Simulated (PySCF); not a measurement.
# CH2Br2 (dibromomethane) at wB97M-V/def2-SVPD

We compute the energy of CH2Br2 (dibromomethane). 

Program for the calculation: PySCF 2.14.0.

1 further run of the same task is left out (set aside as unsound or not needed).

## (1) The molecule

CH2Br2 has 5 atoms, charge 0, and is taken as a singlet. As SMILES, `BrCBr`. The coordinates come from a PBE0-D4/def2-TZVP relaxation.

Bond lengths: Br1–C2 1.922 Å, C2–Br3 1.922 Å, C2–H4 1.084 Å, C2–H5 1.084 Å. Angles: Br1–C2–Br3 113.8°, Br1–C2–H4 107.8°, Br1–C2–H5 107.8°, Br3–C2–H4 107.8°, Br3–C2–H5 107.8°, H4–C2–H5 112.1°.

## (2) The energy at wB97M-V/def2-SVPD

start.xyz reads:

```xyz
5
CH2Br2
Br    -0.582370    -0.873340     1.500320
C     -0.105050     0.124070    -0.071970
Br     1.613500    -0.344140    -0.794330
H     -0.075830     1.173320     0.198040
H     -0.850250    -0.079900    -0.832070
```

job.py reads:

```python
# BrCBr
from pyscf import gto, dft

mol = gto.M(
    atom='start.xyz',
    verbose=4,
    max_memory=1860,
    spin=0,
    basis='def2-svpd',
)

mf = dft.RKS(mol)
mf.xc = 'wb97m-v'
mf.nlcgrids.level = 1
mf.grids.level = 5
mf.conv_tol = 1e-10
mf.kernel()
if not mf.converged:
    mf = mf.newton().run(mf.mo_coeff, mf.mo_occ)

energy = mf.e_tot
print('Final energy', energy)
```

On the command line:

```
$ OMP_NUM_THREADS=1 python job.py
```

**Question.** What will come out? Wanted: total energy; dipole moment; HOMO energy; LUMO energy; HOMO–LUMO gap.

Computed results:

At wB97M-V/def2-SVPD:

| quantity | value |
| --- | --- |
| total energy | -5186.66095 Eh |
| dipole moment | 1.46 D |
| HOMO energy | -10.45 eV |
| LUMO energy | 0.60 eV |
| HOMO–LUMO gap | 11.05 eV |

**Reading.** Mulliken charges run from -0.13 on C2 to +0.11 on H4; in a basis this large or diffuse they mean little. The measured dipole moment is 1.43 D (NIST CCCBDB); the computed value is 0.03 D (1.9 %) too high.

**Sources of the measured values.**

NIST CCCBDB quotes, for the gas: dipole moment 1.43 D.

Timing: the PySCF run behind this (5 atoms in its input) took 84 s of wall time on one thread of Arm Neoverse V2. The host was shared, so the time is rough.
